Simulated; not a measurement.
# PbO2: a point defect seen from the nuclei (Sb on an O site), part 2 of 4

Wanted: the field gradients around Sb on an O site in PbO2, cell charge -1, before and after the neighbours move. The cell is a supercell built from an entry of the Crystallography Open Database (COD). Planned: a single point, then a relaxation, then r2SCAN, then a check of chi_scale with ecutwfc.

DFT, PBE, plane-wave PAW, default files, scalar-relativistic, as far as a step names no other. Earlier steps stand in the parts before.

## Step 3: Ions relaxed

Input file input.yaml:

```yaml
crystal:
  lattice:
    - [0.0, 5.951, 5.497]
    - [4.947, 0.0, 5.497]
    - [4.947, 5.951, 0.0]
  atoms:
    - { symbol: Pb, position: [0.214, 0.036, 0.964] }
    - { symbol: Pb, position: [0.714, 0.536, 0.464] }
    - { symbol: Pb, position: [0.286, 0.464, 0.036] }
    - { symbol: Pb, position: [0.786, 0.964, 0.536] }
    - { symbol: Pb, position: [0.786, 0.964, 0.036] }
    - { symbol: Pb, position: [0.286, 0.464, 0.536] }
    - { symbol: Pb, position: [0.214, 0.036, 0.464] }
    - { symbol: Pb, position: [0.714, 0.536, 0.964] }
    - { symbol: Sb, position: [0.2795, 0.1455, 0.1305] }
    - { symbol: O, position: [0.7795, 0.6455, 0.6305] }
    - { symbol: O, position: [0.3955, 0.5295, 0.6945] }
    - { symbol: O, position: [0.8955, 0.0295, 0.1945] }
    - { symbol: O, position: [0.9445, 0.6305, 0.1455] }
    - { symbol: O, position: [0.4445, 0.1305, 0.6455] }
    - { symbol: O, position: [0.8805, 0.1945, 0.5295] }
    - { symbol: O, position: [0.3805, 0.6945, 0.0295] }
    - { symbol: O, position: [0.2205, 0.3545, 0.3695] }
    - { symbol: O, position: [0.7205, 0.8545, 0.8695] }
    - { symbol: O, position: [0.1045, 0.9705, 0.8055] }
    - { symbol: O, position: [0.6045, 0.4705, 0.3055] }
    - { symbol: O, position: [0.5555, 0.8695, 0.3545] }
    - { symbol: O, position: [0.0555, 0.3695, 0.8545] }
    - { symbol: O, position: [0.6195, 0.3055, 0.9705] }
    - { symbol: O, position: [0.1195, 0.8055, 0.4705] }
total_charge: -1
kpoints:
  mp_grid: { grid: [3, 3, 3] }
scf:
  occupations: { method: fermi_dirac, width: 0.01 }
hamiltonian:
  xc: pbe
  pseudopotentials: { kind: paw }
output:
  forces: true
  stress: true
  populations: true
  efg:
    quadrupole_moments_barn: { Sb: -0.543, O: -0.02558 }
    contact_densities: true
relax:
  f_tol: 0.03
  max_steps: 40
```

The run is started by

```sh
$ dft run input.yaml --threads 1 --pin off --max-ram 3072MiB --backend cpu --events-out ev --progress --plain --runs-dir out
```

The log of the run:

```text
Warning: output.stress: scf.convergence.dr2_threshold = 1e-7 eV (the SCF's general default) is looser than the 2.4e-9 eV advised for a printed stress (1e-10 eV for each atom of the cell: 24). What an SCF threshold leaves in a stress goes as its square root, and in the free energy as the threshold itself, and one threshold admits the most on a small cell: of the crystals measured, under no hybrid functional and no lock of the moments, on runs that ended without the residual-converged pass, on stresses that held no estimate of that error, the worst erred by over 100 MPa in a component at 1e-7 eV an atom and by under 5 at 1e-10. Every solve of this run answers to scf.convergence.dr2_threshold, and the tensor of one is reported: a single SCF on the reported geometry and on this run's grids (its basis.xc_grid and basis.ecutrho_ratio typed), with scf.convergence.dr2_threshold at 2.4e-9 eV or tighter, prints it and tightens no other solve. Else set scf.convergence.dr2_threshold to 2.4e-9 eV or tighter. The threshold is an SCF's pass mark: one that does not reach it within its budget of iterations ends unconverged, or closes short of it on a stop that the run arms, and scf.convergence.dr2_threshold's page says what that costs each kind of run
Warning: RAYON_NUM_THREADS=1 ignored (pool sized by the plan → 1); use --threads N
Sb, Pb: output.efg is read without spin–orbit coupling, which moves field gradients at and beside such atoms by some per cent and up to a factor of two; PAW files take it under magnetization.noncollinear and magnetization.spin_orbit
Engine: dft, x86_64-unknown-linux-gnu
Pseudopotentials: kind: paw
Pseudopotential: Pb, paw, valence charge 14, recommended cutoff 420 eV (normal), Pb.paw
Pseudopotential: Sb, paw, valence charge 15, recommended cutoff 420 eV (normal), Sb.paw
Pseudopotential: O, paw, valence charge 6, recommended cutoff 420 eV (normal), O.paw
Functional definition: PBE
  parameter kappa = 0.804
  parameter beta = 0.06672455060314922
  exchange = pbe_x(kappa = kappa, mu = beta*pi^2/3)
  correlation = pbe_c(beta = beta)
Crystal: 24 atoms, lattice volume = 323.659 Å³
Basis set: ecut = 420 eV, 6349 PW (Γ), exchange–correlation on 120×100×108 points (8 copies of the dense FFT grid, shifted against one another)
Bands: 133, of which v1, the nominal top of the filled ones, is band 109 counted from 1 (108 counted from 0)
Symmetry: 1 space group operations
Space group: P1 (ITA 1), of the structure as read, at distance tolerance 6.9e-5 Å
k-points: 14 of 27 (time reversal used)
Non-local potential: Pb, projectors of the file, l = 0: 2, l = 1: 2, l = 2: 2, l = 3: 2
Non-local potential: Sb, projectors of the file, l = 0: 2, l = 1: 2, l = 2: 2, l = 3: 2
Non-local potential: O, projectors of the file, l = 0: 2, l = 1: 2, l = 2: 1
PAW form: soft (Blöchl's): semilocal exchange-correlation on the pseudo side does not see the compensation charge
PAW one-centre angular grid: Pb, 590 points (default); XC on 64 Gauss nodes
PAW one-centre angular grid: Sb, 590 points (default); XC on 64 Gauss nodes
PAW one-centre angular grid: O, 110 points (default); XC on 64 Gauss nodes
Initial density: superposition of atomic densities (neutral atoms scaled as one to the charged cell's electrons: chi_scale 0, normalization atom), corrected by the library's trained network
Initial wavefunctions: pseudopotential atomic-orbital guess
Functional: x = pbe(κ = 0.804, μ = 0.2195149727645171), c = pbe(β = 0.06672455060314922)
SCF iter   1: F=—  HF=-110201.919241 eV  |F-HF|=—  |Δ(HF+E_count)|=         —  Δρ=1.73e-2  dr2=1.70e0  ethr=1.77e-3  ⟨swp⟩=11.0  Hψ=11362  notcnv=0  defer=166
preconditioner: auto → LDOS  [insulator: Δε(μ)=0.575 eV  Ē_g=17.272 eV  σ=0.010 eV  W_gap=0.61  n_scr=92 (ndim 8)  ℏωp=30.5 eV  f_vac=0.035  D(μ)=5.10/eV (n_scr^D=22)  ε∞_Penn≈4.1  β→1.0]
SCF iter   2: F=—  HF=-110201.772045 eV  |F-HF|=—  |Δ(HF+E_count)|=   1.47e-1  Δρ=1.91e-2  dr2=1.30e0  ethr=7.78e-4  ⟨swp⟩=4.1  Hψ=3980  notcnv=0  defer=223
SCF iter   3: F=—  HF=-110201.536966 eV  |F-HF|=—  |Δ(HF+E_count)|=   2.35e-1  Δρ=8.60e-3  dr2=4.02e-1  ethr=5.94e-4  ⟨swp⟩=4.7  Hψ=3941  notcnv=0  defer=223
SCF iter   4: F=—  HF=-110201.488041 eV  |F-HF|=—  |Δ(HF+E_count)|=   4.89e-2  Δρ=4.69e-3  dr2=1.37e-1  ethr=1.84e-4  ⟨swp⟩=3.2  Hψ=2853  notcnv=0  defer=223
SCF iter   5: F=—  HF=-110201.466088 eV  |F-HF|=—  |Δ(HF+E_count)|=   2.20e-2  Δρ=3.12e-3  dr2=4.03e-2  ethr=6.28e-5  ⟨swp⟩=3.1  Hψ=2703  notcnv=0  defer=223
SCF iter   6: F=—  HF=-110201.460316 eV  |F-HF|=—  |Δ(HF+E_count)|=   5.77e-3  Δρ=1.88e-3  dr2=1.21e-2  ethr=1.85e-5  ⟨swp⟩=3.1  Hψ=2839  notcnv=0  defer=223
SCF iter   7: F=—  HF=-110201.458690 eV  |F-HF|=—  |Δ(HF+E_count)|=   1.63e-3  Δρ=1.03e-3  dr2=3.45e-3  ethr=5.55e-6  ⟨swp⟩=3.0  Hψ=2916  notcnv=0  defer=223
SCF iter   8: F=—  HF=-110201.458347 eV  |F-HF|=—  |Δ(HF+E_count)|=   3.43e-4  Δρ=6.30e-4  dr2=1.25e-3  ethr=1.58e-6  ⟨swp⟩=3.0  Hψ=2955  notcnv=0  defer=223
SCF iter   9: F=—  HF=-110201.458198 eV  |F-HF|=—  |Δ(HF+E_count)|=   1.49e-4  Δρ=2.63e-4  dr2=2.09e-4  ethr=5.75e-7  ⟨swp⟩=2.9  Hψ=2752  notcnv=0  defer=223
SCF iter  10: F=—  HF=-110201.458182 eV  |F-HF|=—  |Δ(HF+E_count)|=   1.61e-5  Δρ=1.19e-4  dr2=4.02e-5  ethr=9.60e-8  ⟨swp⟩=3.0  Hψ=2886  notcnv=0  defer=223
SCF iter  11: F=-110201.458176 eV  HF=-110201.458183 eV  |F-HF|=7.44e-6  |Δ(HF+E_count)|=   1.38e-6  Δρ=6.11e-5  dr2=1.08e-5  ethr=1.03e-8  ⟨swp⟩=6.0  Hψ=7393  notcnv=0
SCF 1 converged in 11 iterations: F = -110201.458176 eV  dr2 = 1.08e-5
relax step   1: F+E_penalty+E_count = -110201.45817584 eV  Δ(F+E_penalty+E_count) = +0.000e0 eV  max|allowed force component| = 1.265e1 eV/Å  Δτ_max = 0.0000 Å  (11 SCF iters, dr2 threshold 2.25e-5 eV, accepted)
[... from here on, the SCF cycles and remarks between the steps are left out ...]
relax step   2: F+E_penalty+E_count = -110207.62884551 eV  Δ(F+E_penalty+E_count) = -6.171e0 eV  max|allowed force component| = 3.067e0 eV/Å  Δτ_max = 0.1950 Å  (9 SCF iters, dr2 threshold 1.00e-4 eV, accepted)
relax step   3: F+E_penalty+E_count = -110209.36671390 eV  Δ(F+E_penalty+E_count) = -1.738e0 eV  max|allowed force component| = 1.907e0 eV/Å  Δτ_max = 0.1949 Å  (7 SCF iters, dr2 threshold 1.00e-4 eV, accepted)
relax step   4: F+E_penalty+E_count = -110210.24275280 eV  Δ(F+E_penalty+E_count) = -8.760e-1 eV  max|allowed force component| = 1.253e0 eV/Å  Δτ_max = 0.1970 Å  (7 SCF iters, dr2 threshold 1.00e-4 eV, accepted)
relax step   5: F+E_penalty+E_count = -110210.84209879 eV  Δ(F+E_penalty+E_count) = -5.993e-1 eV  max|allowed force component| = 8.191e-1 eV/Å  Δτ_max = 0.1989 Å  (8 SCF iters, dr2 threshold 1.00e-4 eV, accepted)
relax step   6: F+E_penalty+E_count = -110211.14364293 eV  Δ(F+E_penalty+E_count) = -3.015e-1 eV  max|allowed force component| = 6.900e-1 eV/Å  Δτ_max = 0.1950 Å  (8 SCF iters, dr2 threshold 1.00e-4 eV, accepted)
relax step   7: F+E_penalty+E_count = -110211.36009964 eV  Δ(F+E_penalty+E_count) = -2.165e-1 eV  max|allowed force component| = 4.194e-1 eV/Å  Δτ_max = 0.1924 Å  (8 SCF iters, dr2 threshold 1.00e-4 eV, accepted)
relax step   8: F+E_penalty+E_count = -110211.65269149 eV  Δ(F+E_penalty+E_count) = -2.926e-1 eV  max|allowed force component| = 3.773e-1 eV/Å  Δτ_max = 0.1949 Å  (8 SCF iters, dr2 threshold 6.50e-5 eV, accepted)
relax step   9: F+E_penalty+E_count = -110211.91806107 eV  Δ(F+E_penalty+E_count) = -2.654e-1 eV  max|allowed force component| = 2.548e-1 eV/Å  Δτ_max = 0.1950 Å  (8 SCF iters, dr2 threshold 5.26e-5 eV, accepted)
relax step  10: F+E_penalty+E_count = -110212.15541364 eV  Δ(F+E_penalty+E_count) = -2.374e-1 eV  max|allowed force component| = 6.710e-1 eV/Å  Δτ_max = 0.1919 Å  (8 SCF iters, dr2 threshold 2.96e-5 eV, accepted)
relax step  11: F+E_penalty+E_count = -110212.50495837 eV  Δ(F+E_penalty+E_count) = -3.495e-1 eV  max|allowed force component| = 7.127e-1 eV/Å  Δτ_max = 0.1952 Å  (8 SCF iters, dr2 threshold 1.00e-4 eV, accepted)
relax step  12: F+E_penalty+E_count = -110212.85649766 eV  Δ(F+E_penalty+E_count) = -3.515e-1 eV  max|allowed force component| = 9.549e-1 eV/Å  Δτ_max = 0.1938 Å  (8 SCF iters, dr2 threshold 1.00e-4 eV, accepted)
relax step  13: F+E_penalty+E_count = -110213.25675185 eV  Δ(F+E_penalty+E_count) = -4.003e-1 eV  max|allowed force component| = 4.759e-1 eV/Å  Δτ_max = 0.1970 Å  (8 SCF iters, dr2 threshold 1.00e-4 eV, accepted)
relax step  14: F+E_penalty+E_count = -110213.35746586 eV  Δ(F+E_penalty+E_count) = -1.007e-1 eV  max|allowed force component| = 1.533e0 eV/Å  Δτ_max = 0.1935 Å  (8 SCF iters, dr2 threshold 5.62e-5 eV, accepted)
relax step  15: F+E_penalty+E_count = -110213.62274680 eV  Δ(F+E_penalty+E_count) = -2.653e-1 eV  max|allowed force component| = 4.909e-1 eV/Å  Δτ_max = 0.2000 Å  (8 SCF iters, dr2 threshold 1.00e-4 eV, accepted)
relax step  16: F+E_penalty+E_count = -110213.68333145 eV  Δ(F+E_penalty+E_count) = -6.058e-2 eV  max|allowed force component| = 3.458e-1 eV/Å  Δτ_max = 0.1957 Å  (8 SCF iters, dr2 threshold 2.47e-5 eV, accepted)
relax step  17: F+E_penalty+E_count = -110213.63098299 eV  Δ(F+E_penalty+E_count) = +5.235e-2 eV  max|allowed force component| = 5.046e-1 eV/Å  Δτ_max = 0.2000 Å  (9 SCF iters, dr2 threshold 1.23e-5 eV, rejected (line search))
relax step  18: F+E_penalty+E_count = -110213.73162378 eV  Δ(F+E_penalty+E_count) = -4.829e-2 eV  max|allowed force component| = 2.067e-1 eV/Å  Δτ_max = 0.0970 Å  (12 SCF iters, accepted)
relax step  19: F+E_penalty+E_count = -110213.73689590 eV  Δ(F+E_penalty+E_count) = -5.272e-3 eV  max|allowed force component| = 1.534e-1 eV/Å  Δτ_max = 0.1000 Å  (8 SCF iters, dr2 threshold 1.53e-5 eV, accepted)
relax step  20: F+E_penalty+E_count = -110213.74510885 eV  Δ(F+E_penalty+E_count) = -8.213e-3 eV  max|allowed force component| = 6.560e-2 eV/Å  Δτ_max = 0.0431 Å  (6 SCF iters, dr2 threshold 8.40e-6 eV, accepted)
relax step  21: F+E_penalty+E_count = -110213.74527085 eV  Δ(F+E_penalty+E_count) = -1.620e-4 eV  max|allowed force component| = 5.768e-2 eV/Å  Δτ_max = 0.0182 Å  (9 SCF iters, accepted)
relax step  22: F+E_penalty+E_count = -110213.74652047 eV  Δ(F+E_penalty+E_count) = -1.250e-3 eV  max|allowed force component| = 2.853e-2 eV/Å  Δτ_max = 0.0115 Å  (8 SCF iters, accepted)
NSCF: frozen V_eff on 14 k-points
the band table was solved once a step of the walk had ended and its energy, with any forces and stress, was formed, with the checks that follow a solve (8872 applications of the Hamiltonian). They found nothing against the state; the energy, forces and stress were not computed again (output.eigenvalues in the input reference)
SCF converged after 8 iterations
Free energy (F): -110213.746520 eV
Harris-Foulkes:  -110213.746520 eV  (|F-HF|=1.60e-8)
Internal energy: -110213.746520 eV  (E = F + TS)
E sigma→0 (E₀):  -110213.746520 eV
Fermi energy:    11.281265 eV
--- Per-component energies (eV) ---
[... 15 lines left out ...]
--- Forces (eV/Å), atoms counted from 1 ---
  atom   1  Pb     0.00060926     0.00219667     0.01042227
  atom   2  Pb     0.01181768    -0.01443413    -0.00030584
  atom   3  Pb    -0.00365061    -0.00245897     0.00147024
  atom   4  Pb    -0.00210884    -0.00159923    -0.01191513
  atom   5  Pb     0.00418682    -0.00379825    -0.00879406
  atom   6  Pb     0.01414175    -0.00072226     0.00419950
[... 18 lines left out ...]
  max |Σ_I F_I| component: 6.26e-5 eV/Å
--- Stress (GPa, compression-positive) ---
       15.813188       1.036019      -1.893491
        1.036019      14.169085      -0.640034
       -1.893491      -0.640035      13.660032
  P = ⅓ Tr σ = 14.5474 GPa (145.474 kbar)
--- PAW observables at the nuclei: V_zz in 10²¹ V/m², potentials from the cell's mean, atoms counted from 1 ---
  atom   1  Pb V_zz =   -34.096857   η = 0.6402   by run symmetry: allowed
            electrostatic potential = -17482.418092 V   contact ρ = 16532282.944613 e/Å³
  atom   2  Pb V_zz =   -18.161758   η = 0.7931   by run symmetry: allowed
            electrostatic potential = -17482.443821 V   contact ρ = 16531562.078363 e/Å³
  atom   3  Pb V_zz =   +23.626938   η = 0.4844   by run symmetry: allowed
            electrostatic potential = -17482.415986 V   contact ρ = 16531954.923192 e/Å³
  atom   4  Pb V_zz =   -21.050086   η = 0.4951   by run symmetry: allowed
            electrostatic potential = -17482.209644 V   contact ρ = 16531558.295881 e/Å³
  atom   5  Pb V_zz =   -39.868316   η = 0.2036   by run symmetry: allowed
            electrostatic potential = -17482.609526 V   contact ρ = 16532293.364886 e/Å³
  atom   6  Pb V_zz =   -30.342022   η = 0.6195   by run symmetry: allowed
            electrostatic potential = -17482.264832 V   contact ρ = 16531624.225311 e/Å³
  atom   7  Pb V_zz =   -23.520354   η = 0.7163   by run symmetry: allowed
            electrostatic potential = -17482.783192 V   contact ρ = 16532636.319160 e/Å³
  atom   8  Pb V_zz =   +51.518951   η = 0.1899   by run symmetry: allowed
            electrostatic potential = -17482.311138 V   contact ρ = 16531642.434399 e/Å³
  atom   9  Sb V_zz =   -18.873513   η = 0.3611   by run symmetry: allowed   C_q = +247.8032 MHz
            electrostatic potential = -8412.030105 V   contact ρ = 1350062.284824 e/Å³
  atom  10  O  V_zz =    +3.775764   η = 0.5445   by run symmetry: allowed   C_q = -2.3354 MHz
            electrostatic potential = -629.774974 V   contact ρ = 2160.503231 e/Å³
  atom  11  O  V_zz =    -4.762470   η = 0.9354   by run symmetry: allowed   C_q = +2.9457 MHz
            electrostatic potential = -629.552727 V   contact ρ = 2161.144711 e/Å³
  atom  12  O  V_zz =    -6.255232   η = 0.8732   by run symmetry: allowed   C_q = +3.8690 MHz
            electrostatic potential = -629.395137 V   contact ρ = 2160.567206 e/Å³
  atom  13  O  V_zz =    +5.386169   η = 0.7327   by run symmetry: allowed   C_q = -3.3315 MHz
            electrostatic potential = -629.325548 V   contact ρ = 2160.244230 e/Å³
  atom  14  O  V_zz =    -8.754393   η = 0.6889   by run symmetry: allowed   C_q = +5.4148 MHz
            electrostatic potential = -629.192753 V   contact ρ = 2159.588392 e/Å³
  atom  15  O  V_zz =    +9.134624   η = 0.3070   by run symmetry: allowed   C_q = -5.6500 MHz
            electrostatic potential = -630.041719 V   contact ρ = 2160.783837 e/Å³
  atom  16  O  V_zz =   -11.418916   η = 0.6716   by run symmetry: allowed   C_q = +7.0628 MHz
            electrostatic potential = -629.867344 V   contact ρ = 2160.322175 e/Å³
  atom  17  O  V_zz =   +13.457709   η = 0.5372   by run symmetry: allowed   C_q = -8.3239 MHz
            electrostatic potential = -629.807880 V   contact ρ = 2161.119422 e/Å³
  atom  18  O  V_zz =    -7.523626   η = 0.4859   by run symmetry: allowed   C_q = +4.6535 MHz
            electrostatic potential = -629.212654 V   contact ρ = 2160.057862 e/Å³
  atom  19  O  V_zz =    -4.550320   η = 0.6135   by run symmetry: allowed   C_q = +2.8145 MHz
            electrostatic potential = -629.716854 V   contact ρ = 2160.278179 e/Å³
  atom  20  O  V_zz =    +9.313349   η = 0.4522   by run symmetry: allowed   C_q = -5.7605 MHz
            electrostatic potential = -629.801650 V   contact ρ = 2160.611685 e/Å³
  atom  21  O  V_zz =    +6.561919   η = 0.8050   by run symmetry: allowed   C_q = -4.0587 MHz
            electrostatic potential = -629.607642 V   contact ρ = 2161.270678 e/Å³
  atom  22  O  V_zz =    -5.877535   η = 0.7236   by run symmetry: allowed   C_q = +3.6354 MHz
            electrostatic potential = -629.638066 V   contact ρ = 2160.405878 e/Å³
  atom  23  O  V_zz =    -8.801805   η = 0.3661   by run symmetry: allowed   C_q = +5.4441 MHz
            electrostatic potential = -629.513963 V   contact ρ = 2160.099740 e/Å³
  atom  24  O  V_zz =    -7.061243   η = 0.9294   by run symmetry: allowed   C_q = +4.3675 MHz
            electrostatic potential = -629.311257 V   contact ρ = 2161.080541 e/Å³
--- Band table (eV; the first three rows and the last of 14) ---
[... 4 lines left out ...]
--- Relaxed structure (22 steps of the walk, 21 accepted, 0 SCFs on fresh bases) ---
  F+E_penalty+E_count = -110213.74652047 eV   max|allowed force component| = 2.853e-2 eV/Å
  atoms:
[... 24 lines left out ...]
--- Löwdin populations: 24 sites ---
  site symbol       q [e]
[... 24 lines left out ...]
  spilling = 0.005679 (of n_electrons = 218.000000)
```

Run time: 14 min. Hardware: 1 thread of an x86-64 CPU, shared host; peak memory 1 GiB.

The steps of the relaxation:

| step | energy change (eV) | largest force component (eV/Å) |
| --- | --- | --- |
| 1 | 0.0000 | 12.647 |
| 2 | -6.1707 | 3.067 |
| 3 | -7.9085 | 1.907 |
| 4 | -8.7846 | 1.253 |
| 5 | -9.3839 | 0.819 |
| 6 | -9.6855 | 0.690 |
| 7 | -9.9019 | 0.419 |
| 8 | -10.1945 | 0.377 |
| 9 | -10.4599 | 0.255 |
| 10 | -10.6972 | 0.671 |
| 11 | -11.0468 | 0.713 |
| 12 | -11.3983 | 0.955 |
| 13 | -11.7986 | 0.476 |
| 14 | -11.8993 | 1.533 |
| 15 | -12.1646 | 0.491 |
| 16 | -12.2252 | 0.346 |
| 17 (rejected) | -12.1728 | 0.505 |
| 18 | -12.2734 | 0.207 |
| 19 | -12.2787 | 0.153 |
| 20 | -12.2869 | 0.066 |
| 21 | -12.2871 | 0.058 |
| 22 | -12.2883 | 0.029 |

Atom 9 (Sb) moved farthest, 1.529 Å; the mean move was 0.667 Å.

The run ends with gap on the mesh 0.47 eV, largest force 0.037 eV/Å, pressure 14.5 GPa.

What changed since step 2 (V_zz in 10²¹ V/m²; 12 of 24 rows, with the four largest changes of size):

| site | atoms | V_zz, PBE | V_zz, PBE relaxed | η, PBE | η, PBE relaxed |
| --- | --- | --- | --- | --- | --- |
| Sb | 9 | -17.72 | -18.87 | 0.93 | 0.36 |
| Pb3 | 3 | -44.5 | 23.6 | 0.23 | 0.48 |
| Pb1 | 1 | -44.4 | -34.1 | 0.04 | 0.64 |
| Pb7 | 7 | -38.5 | -23.5 | 0.26 | 0.72 |
| O17 | 17 | -9.94 | 13.46 | 0.65 | 0.54 |
| O15 | 15 | -10.27 | 9.13 | 0.44 | 0.31 |
| O24 | 24 | -9.39 | -7.06 | 0.52 | 0.93 |
| O23 | 23 | -10.82 | -8.80 | 0.49 | 0.37 |
| O21 | 21 | -10.54 | 6.56 | 0.19 | 0.81 |
| Pb5 | 5 | -6.35 | -39.9 | 0.94 | 0.20 |
| Pb6 | 6 | -5.98 | -30.3 | 0.88 | 0.62 |
| Pb8 | 8 | -6.08 | 51.5 | 0.35 | 0.19 |

Like atoms gathered into sites: 11 of 24, those nearest the defect, the farthest of each element and the two largest gradients.

| site | atoms | distance from the defect (Å) | V_zz (10²¹ V/m²) | η | C_Q (MHz) |
| --- | --- | --- | --- | --- | --- |
| Sb | 9 | 0.00 | -18.87 | 0.36 | 248 (¹²¹Sb) |
| O14 | 14 | 1.96 | -8.75 | 0.69 | 5.41 (¹⁷O) |
| O23 | 23 | 1.98 | -8.80 | 0.37 | 5.44 (¹⁷O) |
| O18 | 18 | 2.00 | -7.52 | 0.49 | 4.65 (¹⁷O) |
| Pb5 | 5 | 2.71 | -39.9 | 0.20 | – |
| Pb1 | 1 | 2.79 | -34.1 | 0.64 | – |
| Pb3 | 3 | 2.80 | 23.6 | 0.48 | – |
| O22 | 22 | 3.10 | -5.88 | 0.72 | 3.64 (¹⁷O) |
| Pb4 | 4 | 3.16 | -21.1 | 0.50 | – |
| Pb8 | 8 | 4.05 | 51.5 | 0.19 | – |
| O10 | 10 | 4.50 | 3.78 | 0.54 | -2.34 (¹⁷O) |

Direction of the V_zz axis (Cartesian unit vector):

| site | atom | x | y | z |
| --- | --- | --- | --- | --- |
| Pb1 | 1 | -0.05 | 0.74 | 0.67 |
| Pb2 | 2 | 0.76 | -0.60 | 0.24 |
| Pb3 | 3 | 0.03 | 0.99 | -0.12 |
| Pb4 | 4 | -0.17 | 0.84 | 0.51 |
| Pb5 | 5 | 0.00 | 0.95 | 0.31 |
| Pb6 | 6 | 0.81 | 0.53 | 0.25 |
| Pb7 | 7 | 0.09 | 0.96 | -0.26 |
| Pb8 | 8 | 0.48 | -0.15 | 0.87 |
| Sb | 9 | 0.72 | -0.03 | -0.69 |
| O10 | 10 | -0.51 | -0.48 | 0.71 |

The sizes of the gradients above 0.15 moved by 40 % in the median, over a factor of two at the site that moves most (small gradients counted from 0.15; Pb8, -6.08 to 51.5), with a change of sign at Pb3, O17, O15 and others.

(Part 2 of 4 ends here.)
